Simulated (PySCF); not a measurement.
# BBr₃: fields and orbitals, part 3 of 3

Aim: take BBr₃ and analyse its density (charges, bond critical points, surface potential), see where an electron leaves and enters and measure its response to a uniform field.

PySCF 2.14.0; Gaussian basis, gas phase.

## Step 6: Response to an electric field (PBE/def2-tzvp)

Contents of input.py:

```python
import numpy as np
from pyscf import gto, scf, dft
from pyscf.scf import atom_ks, atom_hf
from scipy.linalg import block_diag

def solve(mol, dm0=None, hcore=None):
    mf = (dft.UKS if mol.spin else dft.RKS)(mol, xc='pbe')
    mf.grids.level = 3
    mf = mf.density_fit(auxbasis='def2-universal-jkfit')
    mf.conv_tol, mf.max_cycle = 1e-8, 80
    if hcore is not None:
        mf.get_hcore = lambda *args: hcore
    mf.kernel(dm0)
    if not mf.converged:
        mf = mf.newton().run(mf.mo_coeff, mf.mo_occ, max_cycle=30)
    assert mf.converged, 'SCF not converged'
    return mf

mol = gto.M(atom='''
Br     1.85648    -0.28586     0.00000
B      0.00004     0.00000     0.00000
Br    -1.17580    -1.46483     0.00000
Br    -0.68068     1.75069     0.00000
''', basis='def2-tzvp', charge=0, spin=0, verbose=4)
field = np.array([0.004, 0.0, 0.0])  # atomic units
mol.set_common_orig(mol.atom_charges() @ mol.atom_coords() / mol.atom_charges().sum())
mf = solve(mol)
out = dict(dm0=mf.make_rdm1(), d0=mf.dip_moment(unit='AU'), e0=mf.e_tot)
for name, sign in (('p', 1), ('m', -1)):
    h = mf.get_hcore() + sign * np.einsum('x,xij->ij', field, mol.intor('int1e_r'))
    mi = solve(mol, mf.make_rdm1(), h)
    out.update({'dm' + name: mi.make_rdm1(), 'd' + name: mi.dip_moment(unit='AU'), 'e' + name: mi.e_tot})
# spherically averaged free atoms, for the promolecule
atm = atom_ks.get_atm_nrks(mol, xc='pbe')
pro = block_diag(*[(atm[a[0]][2] * atm[a[0]][3]) @ atm[a[0]][2].T for a in mol._atom])
np.savez('result.npz', pro=pro, **out)
```

The run is started by

```
$ OMP_NUM_THREADS=1 python input.py
```

The program printed:

```text
[ENV] PYSCF_TMPDIR <dir>
[ENV] PYSCF_MAX_MEMORY 2200
[INPUT] verbose = 4
[INPUT] num. atoms = 4
[INPUT] num. electrons = 110
[INPUT] charge = 0
[INPUT] spin (= nelec alpha-beta = 2S) = 0
[INPUT] symmetry False subgroup None
[INPUT] Mole.unit = angstrom
[INPUT] Symbol           X                Y                Z      unit          X                Y                Z       unit  Magmom
[INPUT]  1 Br     1.856480000000  -0.285860000000   0.000000000000 AA    3.508238755733  -0.540197109968   0.000000000000 Bohr   0.0
[INPUT]  2 B      0.000040000000   0.000000000000   0.000000000000 AA    0.000075589045   0.000000000000   0.000000000000 Bohr   0.0
[INPUT]  3 Br    -1.175800000000  -1.464830000000   0.000000000000 AA   -2.221939977264  -2.768127519047   0.000000000000 Bohr   0.0
[INPUT]  4 Br    -0.680680000000   1.750690000000   0.000000000000 AA   -1.286298778469   3.308324629015   0.000000000000 Bohr   0.0

nuclear repulsion = 745.653851080724
number of shells = 59
number of NR pGTOs = 355
number of NR cGTOs = 175
basis = def2-tzvp
ecp = {}

******** <class 'pyscf.df.df_jk.DFRKS'> ********
method = DFRKS
initial guess = minao
damping factor = 0
level_shift factor = 0
DIIS = <class 'pyscf.scf.diis.CDIIS'>
diis_start_cycle = 1
diis_space = 8
diis_damp = 0
SCF conv_tol = 1e-08
SCF conv_tol_grad = None
SCF max_cycles = 80
direct_scf = False
XC library pyscf.dft.libxc version 7.0.0
    S. Lehtola, C. Steigemann, M. J.T. Oliveira, and M. A.L. Marques.,  SoftwareX 7, 1–5 (2018)
XC functionals = pbe
    J. P. Perdew, K. Burke, and M. Ernzerhof.,  Phys. Rev. Lett. 77, 3865 (1996)
    J. P. Perdew, K. Burke, and M. Ernzerhof.,  Phys. Rev. Lett. 78, 1396 (1997)
    J. P. Perdew, K. Burke, and M. Ernzerhof.,  Phys. Rev. Lett. 77, 3865 (1996)
    J. P. Perdew, K. Burke, and M. Ernzerhof.,  Phys. Rev. Lett. 78, 1396 (1997)
radial grids:
    Treutler-Ahlrichs [JCP 102, 346 (1995); DOI:10.1063/1.469408] (M4) radial grids

becke partition: Becke, JCP 88, 2547 (1988); DOI:10.1063/1.454033
pruning grids: <function nwchem_prune at 0x724517a5f600>
grids dens level: 3
symmetrized grids: False
atomic radii adjust function: <function treutler_atomic_radii_adjust at 0x724517a5fba0>
small_rho_cutoff = 0
Set gradient conv threshold to 0.0001
Initial guess from minao.
tot grids = 75320
init E= -7743.54316265776
  HOMO = -0.277513689577365  LUMO = -0.11282731487904  gap/eV = 4.48134
cycle= 1 E= -7746.21058718554  delta_E= -2.67  |g|= 0.625  |ddm|= 2.27
  HOMO = -0.254967829721032  LUMO = -0.107386722328194  gap/eV = 4.01589
cycle= 2 E= -7746.21946043125  delta_E= -0.00887  |g|= 0.47  |ddm|= 0.494
  HOMO = -0.251603222658694  LUMO = -0.10198952926854  gap/eV = 4.07120
cycle= 3 E= -7746.23082585507  delta_E= -0.0114  |g|= 0.0351  |ddm|= 0.222
  HOMO = -0.25659608189428  LUMO = -0.104546427006605  gap/eV = 4.13748
cycle= 4 E= -7746.23106019016  delta_E= -0.000234  |g|= 0.00623  |ddm|= 0.0417
  HOMO = -0.256579108149058  LUMO = -0.10537751180928  gap/eV = 4.11441
cycle= 5 E= -7746.23106054586  delta_E= -3.56e-07  |g|= 0.00601  |ddm|= 0.0085
  HOMO = -0.256394142956777  LUMO = -0.104842810997971  gap/eV = 4.12392
cycle= 6 E= -7746.23107108668  delta_E= -1.05e-05  |g|= 0.00045  |ddm|= 0.00449
  HOMO = -0.256359867716434  LUMO = -0.104806110415625  gap/eV = 4.12399
cycle= 7 E= -7746.23107113946  delta_E= -5.28e-08  |g|= 2.44e-05  |ddm|= 0.000457
  HOMO = -0.256360259086305  LUMO = -0.104809408038898  gap/eV = 4.12391
cycle= 8 E= -7746.23107113961  delta_E= -1.56e-10  |g|= 4.69e-06  |ddm|= 3.06e-05
  HOMO = -0.256360247630143  LUMO = -0.104809163000127  gap/eV = 4.12392
Extra cycle  E= -7746.2310711396  delta_E= 1.82e-11  |g|= 7.55e-06  |ddm|= 1.15e-05
converged SCF energy = -7746.2310711396
Dipole moment(X, Y, Z, A.U.):  0.00010, -0.00000, -0.00000

******** <class 'pyscf.df.df_jk.DFRKS'> ********
method = DFRKS
initial guess = minao
damping factor = 0
level_shift factor = 0
DIIS = <class 'pyscf.scf.diis.CDIIS'>
diis_start_cycle = 1
diis_space = 8
diis_damp = 0
SCF conv_tol = 1e-08
SCF conv_tol_grad = None
SCF max_cycles = 80
direct_scf = False
XC library pyscf.dft.libxc version 7.0.0
    S. Lehtola, C. Steigemann, M. J.T. Oliveira, and M. A.L. Marques.,  SoftwareX 7, 1–5 (2018)
XC functionals = pbe
    J. P. Perdew, K. Burke, and M. Ernzerhof.,  Phys. Rev. Lett. 77, 3865 (1996)
    J. P. Perdew, K. Burke, and M. Ernzerhof.,  Phys. Rev. Lett. 78, 1396 (1997)
    J. P. Perdew, K. Burke, and M. Ernzerhof.,  Phys. Rev. Lett. 77, 3865 (1996)
    J. P. Perdew, K. Burke, and M. Ernzerhof.,  Phys. Rev. Lett. 78, 1396 (1997)
radial grids:
    Treutler-Ahlrichs [JCP 102, 346 (1995); DOI:10.1063/1.469408] (M4) radial grids

becke partition: Becke, JCP 88, 2547 (1988); DOI:10.1063/1.454033
pruning grids: <function nwchem_prune at 0x724517a5f600>
grids dens level: 3
symmetrized grids: False
atomic radii adjust function: <function treutler_atomic_radii_adjust at 0x724517a5fba0>
small_rho_cutoff = 0
Overwritten attributes  get_hcore  of <class 'pyscf.df.df_jk.DFRKS'>
Set gradient conv threshold to 0.0001
tot grids = 75320
init E= -7746.2310715428
  HOMO = -0.253646871388881  LUMO = -0.104722409801347  gap/eV = 4.05244
cycle= 1 E= -7746.23076751848  delta_E= 0.000304  |g|= 0.0493  |ddm|= 0.138
  HOMO = -0.256149551659799  LUMO = -0.104522549970724  gap/eV = 4.12598
cycle= 2 E= -7746.22907722006  delta_E= 0.00169  |g|= 0.0894  |ddm|= 0.149
  HOMO = -0.255958586286168  LUMO = -0.104956726433006  gap/eV = 4.10897
cycle= 3 E= -7746.23173829499  delta_E= -0.00266  |g|= 0.00897  |ddm|= 0.09
  HOMO = -0.255835577255656  LUMO = -0.104750654460197  gap/eV = 4.11123
cycle= 4 E= -7746.23175493054  delta_E= -1.66e-05  |g|= 0.00131  |ddm|= 0.0063
  HOMO = -0.255843857124207  LUMO = -0.104914603631197  gap/eV = 4.10699
cycle= 5 E= -7746.23175516461  delta_E= -2.34e-07  |g|= 0.00111  |ddm|= 0.00175
  HOMO = -0.255826754190238  LUMO = -0.104834268694564  gap/eV = 4.10871
cycle= 6 E= -7746.23175551107  delta_E= -3.46e-07  |g|= 0.000108  |ddm|= 0.000829
  HOMO = -0.255827599899654  LUMO = -0.104835756271978  gap/eV = 4.10870
cycle= 7 E= -7746.23175551459  delta_E= -3.52e-09  |g|= 1.6e-05  |ddm|= 0.000106
  HOMO = -0.255828286713674  LUMO = -0.104835623467926  gap/eV = 4.10872
Extra cycle  E= -7746.23175551456  delta_E= 3.27e-11  |g|= 1.94e-05  |ddm|= 2.95e-05
converged SCF energy = -7746.23175551456
Dipole moment(X, Y, Z, A.U.):  0.34223, -0.00028,  0.00000

******** <class 'pyscf.df.df_jk.DFRKS'> ********
method = DFRKS
initial guess = minao
damping factor = 0
level_shift factor = 0
DIIS = <class 'pyscf.scf.diis.CDIIS'>
diis_start_cycle = 1
diis_space = 8
diis_damp = 0
SCF conv_tol = 1e-08
SCF conv_tol_grad = None
SCF max_cycles = 80
direct_scf = False
XC library pyscf.dft.libxc version 7.0.0
    S. Lehtola, C. Steigemann, M. J.T. Oliveira, and M. A.L. Marques.,  SoftwareX 7, 1–5 (2018)
XC functionals = pbe
    J. P. Perdew, K. Burke, and M. Ernzerhof.,  Phys. Rev. Lett. 77, 3865 (1996)
    J. P. Perdew, K. Burke, and M. Ernzerhof.,  Phys. Rev. Lett. 78, 1396 (1997)
    J. P. Perdew, K. Burke, and M. Ernzerhof.,  Phys. Rev. Lett. 77, 3865 (1996)
    J. P. Perdew, K. Burke, and M. Ernzerhof.,  Phys. Rev. Lett. 78, 1396 (1997)
radial grids:
    Treutler-Ahlrichs [JCP 102, 346 (1995); DOI:10.1063/1.469408] (M4) radial grids

becke partition: Becke, JCP 88, 2547 (1988); DOI:10.1063/1.454033
pruning grids: <function nwchem_prune at 0x724517a5f600>
grids dens level: 3
symmetrized grids: False
atomic radii adjust function: <function treutler_atomic_radii_adjust at 0x724517a5fba0>
small_rho_cutoff = 0
Set gradient conv threshold to 0.0001
tot grids = 75320
init E= -7746.23107073638
  HOMO = -0.254291708131221  LUMO = -0.104735324439034  gap/eV = 4.06964
cycle= 1 E= -7746.23083891048  delta_E= 0.000232  |g|= 0.0476  |ddm|= 0.137
  HOMO = -0.256223857212436  LUMO = -0.104554544749  gap/eV = 4.12713
cycle= 2 E= -7746.22932649576  delta_E= 0.00151  |g|= 0.0852  |ddm|= 0.141
  HOMO = -0.255993667254446  LUMO = -0.104960481977979  gap/eV = 4.10982
cycle= 3 E= -7746.23173773123  delta_E= -0.00241  |g|= 0.00876  |ddm|= 0.0859
  HOMO = -0.255902559084985  LUMO = -0.104753024819262  gap/eV = 4.11299
cycle= 4 E= -7746.2317524694  delta_E= -1.47e-05  |g|= 0.00126  |ddm|= 0.00597
  HOMO = -0.255914957560986  LUMO = -0.104909536786934  gap/eV = 4.10907
cycle= 5 E= -7746.23175269548  delta_E= -2.26e-07  |g|= 0.00102  |ddm|= 0.00162
  HOMO = -0.255900597420888  LUMO = -0.104836270560211  gap/eV = 4.11067
cycle= 6 E= -7746.23175298806  delta_E= -2.93e-07  |g|= 9.29e-05  |ddm|= 0.000759
  HOMO = -0.255900878391204  LUMO = -0.104837400315841  gap/eV = 4.11065
cycle= 7 E= -7746.23175299051  delta_E= -2.45e-09  |g|= 1.44e-05  |ddm|= 8.61e-05
  HOMO = -0.255901378864928  LUMO = -0.104837364202711  gap/eV = 4.11066
Extra cycle  E= -7746.23175299048  delta_E= 3.09e-11  |g|= 1.71e-05  |ddm|= 2.62e-05
converged SCF energy = -7746.23175299048
Dipole moment(X, Y, Z, A.U.): -0.34088, -0.00028,  0.00000
Spherically averaged atomic KS for {'Br', 'B'}

******** <class 'pyscf.scf.atom_ks.AtomSphAverageRKS'> ********
method = AtomSphAverageRKS
initial guess = vsap
damping factor = 0
level_shift factor = 0
diis_start_cycle = 1
diis_space = 12
SCF conv_tol = 1e-09
SCF conv_tol_grad = None
SCF max_cycles = 50
direct_scf = True
direct_scf_tol = 1e-13
XC library pyscf.dft.libxc version 7.0.0
    S. Lehtola, C. Steigemann, M. J.T. Oliveira, and M. A.L. Marques.,  SoftwareX 7, 1–5 (2018)
XC functionals = pbe
    J. P. Perdew, K. Burke, and M. Ernzerhof.,  Phys. Rev. Lett. 77, 3865 (1996)
    J. P. Perdew, K. Burke, and M. Ernzerhof.,  Phys. Rev. Lett. 78, 1396 (1997)
    J. P. Perdew, K. Burke, and M. Ernzerhof.,  Phys. Rev. Lett. 77, 3865 (1996)
    J. P. Perdew, K. Burke, and M. Ernzerhof.,  Phys. Rev. Lett. 78, 1396 (1997)
radial grids:
    Treutler-Ahlrichs [JCP 102, 346 (1995); DOI:10.1063/1.469408] (M4) radial grids

becke partition: Becke, JCP 88, 2547 (1988); DOI:10.1063/1.454033
pruning grids: <function nwchem_prune at 0x724517a5f600>
grids dens level: 3
symmetrized grids: False
atomic radii adjust function: <function treutler_atomic_radii_adjust at 0x724517a5fba0>
User specified grid scheme (100, 434)
small_rho_cutoff = 0
Set gradient conv threshold to 3.16228e-05
tot grids = 22928
init E= -1828.04832965135
cycle= 1 E= -1828.05074864344  delta_E= -0.00242  |g|=    0  |ddm|= 0.269
cycle= 2 E= -1828.05066083502  delta_E= 8.78e-05  |g|=    0  |ddm|= 0.292
cycle= 3 E= -1828.05812996819  delta_E= -0.00747  |g|=    0  |ddm|= 0.159
cycle= 4 E= -1828.05813602803  delta_E= -6.06e-06  |g|=    0  |ddm|= 0.0145
cycle= 5 E= -1828.05813875369  delta_E= -2.73e-06  |g|=    0  |ddm|= 0.00778
cycle= 6 E= -1828.0581390312  delta_E= -2.78e-07  |g|=    0  |ddm|= 0.00393
cycle= 7 E= -1828.05813951861  delta_E= -4.87e-07  |g|=    0  |ddm|= 0.00181
cycle= 8 E= -1828.05813951861  delta_E= 5.91e-12  |g|=    0  |ddm|= 0.000436
Extra cycle  E= -1828.05813951801  delta_E= 6.01e-10  |g|=    0  |ddm|= 0.000474
Atomic HF for atom  Br  converged. SCF energy = -1828.05813951801

******** <class 'pyscf.scf.atom_ks.AtomSphAverageRKS'> ********
method = AtomSphAverageRKS
initial guess = vsap
damping factor = 0
level_shift factor = 0
diis_start_cycle = 1
diis_space = 12
SCF conv_tol = 1e-09
SCF conv_tol_grad = None
SCF max_cycles = 50
direct_scf = True
direct_scf_tol = 1e-13
XC library pyscf.dft.libxc version 7.0.0
    S. Lehtola, C. Steigemann, M. J.T. Oliveira, and M. A.L. Marques.,  SoftwareX 7, 1–5 (2018)
XC functionals = pbe
    J. P. Perdew, K. Burke, and M. Ernzerhof.,  Phys. Rev. Lett. 77, 3865 (1996)
    J. P. Perdew, K. Burke, and M. Ernzerhof.,  Phys. Rev. Lett. 78, 1396 (1997)
    J. P. Perdew, K. Burke, and M. Ernzerhof.,  Phys. Rev. Lett. 77, 3865 (1996)
    J. P. Perdew, K. Burke, and M. Ernzerhof.,  Phys. Rev. Lett. 78, 1396 (1997)
radial grids:
    Treutler-Ahlrichs [JCP 102, 346 (1995); DOI:10.1063/1.469408] (M4) radial grids

becke partition: Becke, JCP 88, 2547 (1988); DOI:10.1063/1.454033
pruning grids: <function nwchem_prune at 0x724517a5f600>
grids dens level: 3
symmetrized grids: False
atomic radii adjust function: <function treutler_atomic_radii_adjust at 0x724517a5fba0>
User specified grid scheme (100, 434)
small_rho_cutoff = 0
Set gradient conv threshold to 3.16228e-05
tot grids = 24752
init E= 721.062526678863
cycle= 1 E= 721.060494830543  delta_E= -0.00203  |g|=    0  |ddm|= 0.05
cycle= 2 E= 721.060471802999  delta_E= -2.3e-05  |g|=    0  |ddm|= 0.00911
cycle= 3 E= 721.060471210578  delta_E= -5.92e-07  |g|=    0  |ddm|= 0.00246
cycle= 4 E= 721.060471103167  delta_E= -1.07e-07  |g|=    0  |ddm|= 0.0013
cycle= 5 E= 721.060471059206  delta_E= -4.4e-08  |g|=    0  |ddm|= 0.000652
cycle= 6 E= 721.060471054077  delta_E= -5.13e-09  |g|=    0  |ddm|= 0.000286
cycle= 7 E= 721.060471051599  delta_E= -2.48e-09  |g|=    0  |ddm|= 8.71e-05
cycle= 8 E= 721.060471051536  delta_E= -6.29e-11  |g|=    0  |ddm|= 1.18e-05
Extra cycle  E= 721.060471051531  delta_E= -4.89e-12  |g|=    0  |ddm|= 8.73e-06
Atomic HF for atom  B  converged. SCF energy = 721.060471051531
```

It took 78 s on 1 thread of Intel Xeon Platinum 8259CL at 2.50GHz (Skylake/Cascade Lake), shared host; peak memory 0.6 GiB.

## Step 7: Post-processing

Change of the density in a field of 0.21 V/Å.

The induced dipole is 0.87 D (along the field); α along this axis, from the fields in both directions, is 85 bohr³ (12.7 Å³).

Electrons gather most on Br3 (Hirshfeld charge changes by −0.020 e) and leave Br1 most (+0.032 e); 0.063 electrons are displaced in all.

## Step 8: Results

The summary covers parts 1 to 3.

```
                                      quantity            value
                 dipole moment (PBE/def2-tzvp)           0.00 D
                    HOMO, LUMO (PBE/def2-tzvp)  -6.98, -2.85 eV
    vertical ionisation energy (PBE/def2-tzvp)          9.80 eV
polarisability along the field (PBE/def2-tzvp)       85.4 bohr³
```

What this shows: At PBE/def2-tzvp: The highest Hirshfeld charge is on B2 (+0.06 e), the lowest on Br1, Br3 and Br4 (−0.02 e). The ionisation energy from two SCF runs, 9.80 eV, lies 2.8 eV above −ε(HOMO) = 6.98 eV of the same level, PBE/def2-tzvp, since self-interaction lifts this functional's HOMO. All values hold at the given geometry, in the gas phase.
